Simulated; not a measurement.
# IrRu (P-6m2) in the unnamed code: settings compared

One crystal, IrRu, is run at these levels: HSE06, HSE03, HSEsol; tasks: band structure.

Everything below comes from runs of the unnamed code. Logs are shortened: lines on timing, memory, paths and dates and some standing lists are left out, and cuts for length are marked.

## 1. The structure

The structure is hexagonal, space group P-6m2 (No. 187). The conventional cell has a = 2.725 Å, b = 2.725 Å, c = 4.331 Å, α = 90.00°, β = 90.00°, γ = 120.00°. Ir (site symmetry -6m2) is surrounded by 6 Ru at 2.68 Å and 6 Ir at 2.72 Å. Ru (site symmetry -6m2) has 6 Ir at 2.68 Å and 6 Ru at 2.72 Å as nearest neighbours.

The cell comes from a database or a generator and needn't be the stable form of this composition.

## 2. Band structure, HSE06

File input:

```
crystal:
  lattice:
    - [2.724911084, 0.0, 0.0]
    - [-1.362455542, 2.3598422218, 0.0]
    - [0.0, 0.0, 4.3306976446]
  atoms:
    - { symbol: Ir, position: [0.0, 0.0, 0.5] }
    - { symbol: Ru, position: [0.6666666667, 0.3333333333, 0.0] }
hamiltonian:
  xc: hse06
  pseudopotentials: { kind: paw }
kpoints:
  mp_grid: { grid: [6, 6, 3] }
  band_path:
    path:
      - [[0.0, 0.0, 0.0], [0.5, 0.0, 0.0], [0.3333333333, 0.3333333333, 0.0], [0.0, 0.0, 0.0], [0.0, 0.0, 0.5], [0.5, 0.0, 0.5], [0.3333333333, 0.3333333333, 0.5], [0.0, 0.0, 0.5]]
      - [[0.5, 0.0, 0.5], [0.5, 0.0, 0.0]]
      - [[0.3333333333, 0.3333333333, 0.0], [0.3333333333, 0.3333333333, 0.5]]
    npoints: 4
scf:
  occupations: { method: fermi_dirac, width: 0.05 }
  n_extra_bands: 6
output:
  forces: true
  stress: true
  eigenvalues: true
  fatbands: false
```

Potentials or basis: unnamed-code PAW.

The log of the run:

```text
Warning: output.stress: scf.convergence.dr2_threshold = 1e-7 eV (the SCF's general default) is looser than the 2e-10 eV advised for a printed stress (1e-10 eV for each atom of the cell: 2). What an SCF threshold leaves in a stress goes as its square root, and in the free energy as the threshold itself, and one threshold admits the most on a small cell: of the crystals measured, under no hybrid functional and no lock of the moments, on runs that ended without the residual-converged pass, on stresses that held no estimate of that error, the worst erred by over 100 MPa in a component at 1e-7 eV an atom and by under 5 at 1e-10. Set scf.convergence.dr2_threshold to 2e-10 eV or tighter. The threshold is an SCF's pass mark: one that does not reach it within its budget of iterations ends unconverged, or closes short of it on a stop that the run arms, and scf.convergence.dr2_threshold's page says what that costs each kind of run
Warning: output.stress: scf.exx.energy_threshold = 1e-6 eV is looser than the 2e-8 eV advised for a stress under a hybrid functional (1e-8 eV for each atom of the cell: 2). Every SCF of the exchange loop can meet its threshold on dr2 while the loop round them stops early: no threshold on dr2 bounds what that leaves in the stress. Set scf.exx.energy_threshold to 2e-8 eV or tighter. The threshold is the loop's pass mark: a loop that does not reach it within its budget of cycles ends unconverged, and scf.exx.energy_threshold's page has the law
scf.n_extra_bands = 6 over 17 filled bands (N_el = 33.0): the run solves 23 bands
GPUs: using 1 of 1 available (devices: 1).
Engine: dft, x86_64-unknown-linux-gnu
Pseudopotentials: kind: paw
Pseudopotential: Ir, paw, valence charge 17, recommended cutoff 420 eV (normal), Ir.paw
Pseudopotential: Ru, paw, valence charge 16, recommended cutoff 420 eV (normal), Ru.paw
Functional definition: HSE06
  parameter a = 0.25
  parameter omega = 0.11/bohr
  exchange = pbe_x - a*pbe_x_sr(omega) + a*exact_x_sr(omega)
  correlation = pbe_c
device memory: the entry about to start is reckoned to put 0.5 GiB on a device that reports 43.3 GiB free (of which the cap on the GPU budget leaves the run 18.0 GiB)
GPU FFT provider: cuFFT
GPU libraries: cuBLAS 13.8.2, cuFFT 12.4.0, cuSOLVER 12.3.4
Crystal: 2 atoms, lattice volume = 27.848 Å³
Basis set: ecut = 420 eV, 549 PW (Γ), exchange–correlation on 40×40×60 points (8 copies of the dense FFT grid, shifted against one another)
Bands: 23, of which v1, the nominal top of the filled ones, is band 17 counted from 1 (16 counted from 0)
Symmetry: 12 space group operations
Space group: P-6m2 (ITA 187), of the structure as read, at distance tolerance 3.0e-5 Å
k-points: 14 of 108 (time reversal used)
Non-local potential: Ir, projectors of the file, l = 0: 3, l = 1: 2, l = 2: 2, l = 3: 1
Non-local potential: Ru, projectors of the file, l = 0: 3, l = 1: 2, l = 2: 2, l = 3: 1
PAW form: soft (Blöchl's): semilocal exchange-correlation on the pseudo side does not see the compensation charge
PAW frozen core: Ir, regenerated for the run's functional, and the local potential with it (the file was generated under x = pbe(κ = 0.804, μ = 0.2195149727645171), c = pbe(β = 0.06672455060314922))
PAW frozen core: Ru, regenerated for the run's functional, and the local potential with it (the file was generated under x = pbe(κ = 0.804, μ = 0.2195149727645171), c = pbe(β = 0.06672455060314922))
PAW one-centre angular grid: Ir, 590 points (default); XC on 64 Gauss nodes
PAW one-centre angular grid: Ru, 590 points (default); XC on 64 Gauss nodes
Initial density: superposition of atomic densities (neutral atoms: chi_scale 0, normalization atom), corrected by the library's trained network
Initial wavefunctions: pseudopotential atomic-orbital guess
GPU buffer pool allocated for 12000 grid points (all kernels)
GPU transforms: local potential and band sums: pruned to the plane-wave sphere, on 18×20×30
Functional: x = pbe(κ = 0.804, μ = 0.2195149727645171), c = pbe(β = 0.06672455060314922), warm-up for x = pbe(κ = 0.804, μ = 0.2195149727645171) + 0.25 (exact − pbe) at short range (hse, ω = 0.20786987370883472 Å⁻¹), c = pbe(β = 0.06672455060314922); HSE06 as pw.x's `hse` composes it (authors' and Libxc's form: `xc: wpbeh`)
SCF iter   1: F=—  HF=-17813.981756 eV  |F-HF|=—  |Δ(HF+E_count)|=         —  Δρ=9.81e-3  dr2=1.30e-2  ethr=1.77e-3  ⟨swp⟩=6.9  Hψ=1276  notcnv=0
preconditioner: auto → none  [metal: Δε(μ)=0.046 eV  Ē_g=10.641 eV  σ=0.050 eV  W_gap=0.22  n_scr=8 (ndim 8)  ℏωp=29.0 eV  f_vac=0.000  D(μ)=3.62/eV (n_scr^D=54)  sad-step TF]
SCF iter   2: F=—  HF=-17813.983190 eV  |F-HF|=—  |Δ(HF+E_count)|=   1.43e-3  Δρ=5.60e-3  dr2=6.99e-3  ethr=3.93e-5  ⟨swp⟩=3.0  Hψ=627  notcnv=0  defer=2
iter 3 solved again at ethr=5.86e-7 eV; its pass at ethr=2.12e-5 eV (dr2=1.93e-4 eV) is discarded
SCF iter   3: F=—  HF=-17813.983810 eV  |F-HF|=—  |Δ(HF+E_count)|=   6.20e-4  Δρ=7.76e-4  dr2=2.00e-4  ethr=5.86e-7  ⟨swp⟩=2.6  Hψ=1239  notcnv=0  defer=1
SCF iter   4: F=—  HF=-17813.983816 eV  |F-HF|=—  |Δ(HF+E_count)|=   5.21e-6  Δρ=1.55e-4  dr2=6.99e-6  ethr=5.86e-7  ⟨swp⟩=2.1  Hψ=565  notcnv=0  defer=1
SCF iter   5: F=—  HF=-17813.983815 eV  |F-HF|=—  |Δ(HF+E_count)|=   1.02e-6  Δρ=2.96e-5  dr2=1.87e-7  ethr=2.12e-8  ⟨swp⟩=3.1  Hψ=603  notcnv=0  defer=1
SCF iter   6: F=—  HF=-17813.983815 eV  |F-HF|=—  |Δ(HF+E_count)|=   1.65e-8  Δρ=6.18e-6  dr2=2.59e-9  ethr=5.65e-10  ⟨swp⟩=3.2  Hψ=723  notcnv=0  defer=1
SCF iter   7: F=-17813.983815 eV  HF=-17813.983815 eV  |F-HF|=1.35e-10  |Δ(HF+E_count)|=   1.61e-9  Δρ=1.57e-6  dr2=2.94e-10  ethr=7.85e-12  ⟨swp⟩=3.1  Hψ=729  notcnv=0  defer=1
SCF 1 converged in 7 iterations: F = -17813.983815 eV  dr2 = 2.94e-10
[... 18 lines left out ...]
SCF iter   7: F=—  HF=-17817.161962 eV  |F-HF|=—  |Δ(HF+E_count)|=   1.84e-5  Δρ=1.57e-4  dr2=6.41e-6  ethr=5.00e-8  ⟨swp⟩=3.3  Hψ=628  notcnv=0  defer=1
SCF iter   8: F=—  HF=-17817.161969 eV  |F-HF|=—  |Δ(HF+E_count)|=   6.06e-6  Δρ=1.79e-4  dr2=2.01e-5  ethr=9.97e-9  ⟨swp⟩=3.3  Hψ=884  notcnv=0  recentre
SCF iter   9: F=—  HF=-17817.161968 eV  |F-HF|=—  |Δ(HF+E_count)|=   1.55e-7  Δρ=9.87e-5  dr2=6.44e-6  ethr=9.97e-9  ⟨swp⟩=2.7  Hψ=578  notcnv=0
SCF iter  10: F=-17817.161969 eV  HF=-17817.161969 eV  |F-HF|=2.64e-7  |Δ(HF+E_count)|=   5.90e-7  Δρ=3.55e-5  dr2=6.01e-7  ethr=9.97e-9  ⟨swp⟩=3.1  Hψ=633  notcnv=0
SCF 2 stopped early in 10 iterations: F = -17817.161969 eV  dr2 = 6.01e-7
hybrid outer 1: dexx = +2.730e-3 eV, tail = 1.06e-5 eV
GPU FFT provider: cuFFT
GPU libraries: cuBLAS 13.8.2, cuFFT 12.4.0, cuSOLVER 12.3.4
GPU buffer pool allocated for 12000 grid points (all kernels)
GPU transforms: local potential and band sums: pruned to the plane-wave sphere, on 18×20×30
Exchange kernel: α = 0.2500, screened, ω = 0.2079 Å⁻¹, Wigner–Seitz truncation, v(0) = 1022.1901 eV·Å³, q-mesh 6×6×3, nearest image of the exchange supercell L = 12.99 Å, pair-density grid 15×15×20, without the augmentation charges, whose exchange is taken in its separable form by FFT convolution over the k-point mesh (sized by the pseudopotential files, 16×16×30 at the most), smooth part of the exact exchange by density-matrix convolution in up to 1.20 GiB of GPU memory as planned if the GPU has room (build and FFT work areas not counted)
Frozen-core exchange: fock
SCF iter   1: F=—  HF=-17817.162001 eV  |F-HF|=—  |Δ(HF+E_count)|=         —  Δρ=6.94e-5  dr2=5.41e-7  ethr=1.60e-7  ⟨swp⟩=3.7  Hψ=798  notcnv=0
preconditioner: auto → none  [metal: Δε(μ)=0.131 eV  Ē_g=12.033 eV  σ=0.050 eV  W_gap=0.46  n_scr=8 (ndim 8)  ℏωp=29.0 eV  f_vac=0.000  D(μ)=3.31/eV (n_scr^D=42)]
SCF iter   2: F=—  HF=-17817.162001 eV  |F-HF|=—  |Δ(HF+E_count)|=   1.53e-7  Δρ=5.91e-5  dr2=1.85e-6  ethr=1.58e-9  ⟨swp⟩=3.1  Hψ=710  notcnv=0
SCF iter   3: F=—  HF=-17817.162001 eV  |F-HF|=—  |Δ(HF+E_count)|=   9.46e-8  Δρ=6.03e-5  dr2=2.15e-6  ethr=1.58e-9  ⟨swp⟩=3.1  Hψ=642  notcnv=0
SCF iter   4: F=—  HF=-17817.162001 eV  |F-HF|=—  |Δ(HF+E_count)|=   2.36e-7  Δρ=2.03e-5  dr2=1.48e-7  ethr=1.58e-9  ⟨swp⟩=2.0  Hψ=560  notcnv=0
SCF iter   5: F=-17817.162001 eV  HF=-17817.162001 eV  |F-HF|=1.69e-9  |Δ(HF+E_count)|=   1.83e-8  Δρ=3.35e-6  dr2=2.13e-9  ethr=4.33e-10  ⟨swp⟩=2.4  Hψ=569  notcnv=0  defer=1
SCF 3 converged in 5 iterations: F = -17817.162001 eV  dr2 = 2.13e-9
  Residual-converged pass: ⟨swp⟩=3.0  Hψ=684  notcnv=0  max |occ|·‖R‖ = 2.2e-6 eV (tolerance 2.4e-6 eV)  dr2=2.05e-9  dr2_onsite=5.91e-11  max |Δocc| = 2.0e-11
hybrid outer 2: dexx = +2.277e-7 eV, tail = 1.28e-8 eV, Δε = 1.33e-3 eV (about 8.36e-5 eV left of the loop's levels)
device memory: the entry about to start is reckoned to put 0.4 GiB on a device that reports 43.3 GiB free (of which the cap on the GPU budget leaves the run 18.0 GiB)
NSCF: frozen V_eff on 39 k-points, pencils in batches of 32, up to order 104
hybrid SCF converged: 2 outer / 15 inner (+7 warm-up), last move |dexx| = 2.28e-7 eV, tail = 1.28e-8 eV
Stability not checked: this state was not tested for a lower state beside it, because the functional holds exact exchange (a hybrid, or Hartree-Fock), whose exchange loop this test does not read (fock_operator; see scf.lower_state_search)
Free energy (F): -17817.162001 eV
Frozen-core exchange: fock
Harris-Foulkes:  -17817.162001 eV  (|F-HF|=1.69e-9)
Internal energy: -17817.136758 eV  (E = F + TS)
E sigma→0 (E₀):  -17817.149379 eV
Entropy (-TS):   -0.025243 eV (-12.621 meV/atom)
Fermi energy:    24.409577 eV
--- Per-component energies (eV) ---
  E_band       = -214.257980
  E_kinetic    = 1136.430516
  E_local      = -2326.685131  (includes V_loc(G=0)·N_el)
  E_nonlocal   = 414.893332
  E_hartree    = 813.034552
  E_xc         = -365.885310
  E_vxc        = -427.224152  (∫ρ·V_xc dr)
  E_exx        = -111.374439  (= α·E_x^exact, valence–valence)
  E_paw        = -12667.266169  (= ΣΔE_a)
  E_vpaw       = -414.991426  (= ΣTr[D̂ρ^β])
  E_aug_tail   = -0.000114  (compensation charges beyond the density's cutoff)
  E_ewald      = -4707.592971
  E_core_change = -2.691022  (= ΣΔE_core)
  E_smearing   = -0.025243  (= −TS)
  E_closure    = -0.000002  (closes the sum)
  Σ components = -17817.162001   (vs F -17817.162001, Δ=-3.64e-12)
--- Forces (eV/Å), atoms counted from 1 ---
  atom   1  Ir    -0.00000000     0.00000000     0.00000000
  atom   2  Ru     0.00000000    -0.00000000    -0.00000000
  max |Σ_I F_I| component: 3.70e-17 eV/Å
--- Stress (GPa, compression-positive) ---
       -5.725738      -0.000000      -0.000000
       -0.000000      -5.725738       0.000000
       -0.000000       0.000000     -11.408559
  P = ⅓ Tr σ = -7.6200 GPa (-76.200 kbar)
--- Band table (eV; the first three rows and the last of 14) ---
  k-point 0: bands = ["-72.7892", "-53.3925", "-28.4179", "-27.9371", "-27.9371", "-21.9637", "-21.5093", "-21.5093", "13.3419", "16.3662", "20.1920", "20.1920", "20.6576", "21.4484", "21.4484", "21.7667", "21.7667", "24.5947", "25.2739", "25.2739", "34.2877", "39.4512", "41.9233"]
  k-point 1: bands = ["-72.7892", "-53.3934", "-28.3854", "-27.9368", "-27.9368", "-22.0162", "-21.5113", "-21.5113", "14.3769", "16.8404", "19.8877", "19.8877", "20.1128", "20.7480", "20.7480", "21.5586", "23.2895", "23.2895", "25.0194", "25.0194", "38.6024", "38.6626", "40.6166"]
  k-point 2: bands = ["-72.7765", "-53.3645", "-28.3845", "-28.1152", "-27.9813", "-21.9468", "-21.7208", "-21.5593", "14.4805", "17.1075", "19.2703", "20.3457", "20.8589", "21.1853", "21.2078", "21.8469", "22.1739", "22.3814", "25.5868", "29.4761", "34.1027", "40.7700", "42.6998"]
  k-point 13: bands = ["-72.7313", "-53.2652", "-28.4399", "-28.4287", "-28.2822", "-22.0835", "-22.0705", "-21.8753", "17.9678", "17.9939", "18.0600", "19.0983", "19.8119", "20.7234", "22.0474", "23.1088", "25.1813", "25.3635", "31.4012", "32.5834", "33.9913", "35.2700", "36.9843"]
```

Run time: 22 s. Hardware: 1 × NVIDIA H100 80GB HBM3 with 2 threads of AMD EPYC 7R13 (Zen 3), shared host; peak memory 1.7 GiB.

Results:

| Quantity | Value |
| --- | --- |
| Free energy | -17817.1620 eV |
| Pressure | -7.6 GPa |
| Band gap on the k mesh | none (metal or under the smearing width) |

Levels at the corners of the path, in eV from the Fermi level:
| point | band 12 | band 13 | band 14 | band 15 | band 16 | band 17 | band 18 | band 19 | band 20 | band 21 |
| --- | --- | --- | --- | --- | --- | --- | --- | --- | --- | --- |
| Γ | -4.22 | -3.75 | -2.96 | -2.96 | -2.64 | -2.64 | 0.19 | 0.86 | 0.86 | 9.88 |
| M | -4.49 | -3.34 | -3.08 | -2.67 | 1.05 | 1.61 | 1.67 | 3.88 | 5.77 | 10.38 |
| K | -5.33 | -4.65 | -3.90 | -2.10 | 0.61 | 0.65 | 1.04 | 5.55 | 7.04 | 7.40 |
| Γ | -4.22 | -3.75 | -2.96 | -2.96 | -2.64 | -2.64 | 0.19 | 0.86 | 0.86 | 9.88 |
| A | -4.55 | -4.55 | -3.86 | -3.86 | -3.83 | -0.27 | -0.27 | 0.07 | 0.07 | 14.50 |
| L | -5.82 | -2.49 | -1.83 | -0.62 | -0.14 | 1.26 | 1.59 | 2.73 | 3.25 | 8.97 |
| H | -5.65 | -4.57 | -3.61 | -2.37 | -2.11 | 0.78 | 1.03 | 8.44 | 8.59 | 9.05 |
| A | -4.55 | -4.55 | -3.86 | -3.86 | -3.83 | -0.27 | -0.27 | 0.07 | 0.07 | 14.50 |
| L | -5.82 | -2.49 | -1.83 | -0.62 | -0.14 | 1.26 | 1.59 | 2.73 | 3.25 | 8.97 |
| M | -4.49 | -3.34 | -3.08 | -2.67 | 1.05 | 1.61 | 1.67 | 3.88 | 5.77 | 10.38 |
| K | -5.33 | -4.65 | -3.90 | -2.10 | 0.61 | 0.65 | 1.04 | 5.55 | 7.04 | 7.40 |
| H | -5.65 | -4.57 | -3.61 | -2.37 | -2.11 | 0.78 | 1.03 | 8.44 | 8.59 | 9.05 |

Caveat: the k mesh is coarse (spacing up to 0.48 Å⁻¹), so the values aren't converged, least of all with exact exchange; spin-orbit coupling is left out, which moves the levels of the heavy elements; the PAW data sets come from PBE, with cores solved anew for the run's functional, which leaves a small shift of forces and pressure; the thresholds are loose for stress.

## 3. Band structure, HSE03

input: that of step 2 with these lines changed.

```diff
@@ -9,3 +9,3 @@
 hamiltonian:
-  xc: hse06
+  xc: { exchange: pbe, correlation: pbe, exx: { coeff: 0.25, omega: 0.3 } }
   pseudopotentials: { kind: paw }
```

Potentials or basis: unnamed-code PAW.

Run time: 21 s. Hardware: 1 × NVIDIA H100 80GB HBM3 with 2 threads of AMD EPYC 7R13 (Zen 3), shared host; peak memory 1.8 GiB.

Results (log left out):

```
Free energy            : -17817.2648 eV
Pressure               : -6.5 GPa
Band gap on the k mesh : none (metal or under the smearing width)
```

Stress tensor (GPa, compression positive):
```
 -4.62   0.00   0.00
  0.00  -4.62   0.00
  0.00   0.00 -10.42
```

Levels at the corners of the path, in eV from the Fermi level:
| point | band 14 | band 15 | band 16 | band 17 | band 18 | band 19 |
| --- | --- | --- | --- | --- | --- | --- |
| Γ | -2.82 | -2.82 | -2.50 | -2.50 | 0.21 | 0.79 |
| M | -2.99 | -2.55 | 1.00 | 1.56 | 1.60 | 3.79 |
| K | -3.76 | -1.99 | 0.56 | 0.60 | 0.99 | 5.42 |
| Γ | -2.82 | -2.82 | -2.50 | -2.50 | 0.21 | 0.79 |
| A | -3.70 | -3.70 | -3.69 | -0.23 | -0.23 | 0.07 |
| L | -1.72 | -0.59 | -0.12 | 1.21 | 1.52 | 2.64 |
| H | -3.48 | -2.25 | -2.00 | 0.71 | 0.96 | 8.30 |
| A | -3.70 | -3.70 | -3.69 | -0.23 | -0.23 | 0.07 |
| L | -1.72 | -0.59 | -0.12 | 1.21 | 1.52 | 2.64 |
| M | -2.99 | -2.55 | 1.00 | 1.56 | 1.60 | 3.79 |
| K | -3.76 | -1.99 | 0.56 | 0.60 | 0.99 | 5.42 |
| H | -3.48 | -2.25 | -2.00 | 0.71 | 0.96 | 8.30 |

Caveat: the k mesh is coarse (spacing up to 0.48 Å⁻¹), so the values aren't converged, least of all with exact exchange; spin-orbit coupling is left out, which moves the levels of the heavy elements; the PAW data sets come from PBE, with cores solved anew for the run's functional, which leaves a small shift of forces and pressure; the thresholds are loose for stress.

(Part 1 of 2 ends here.)
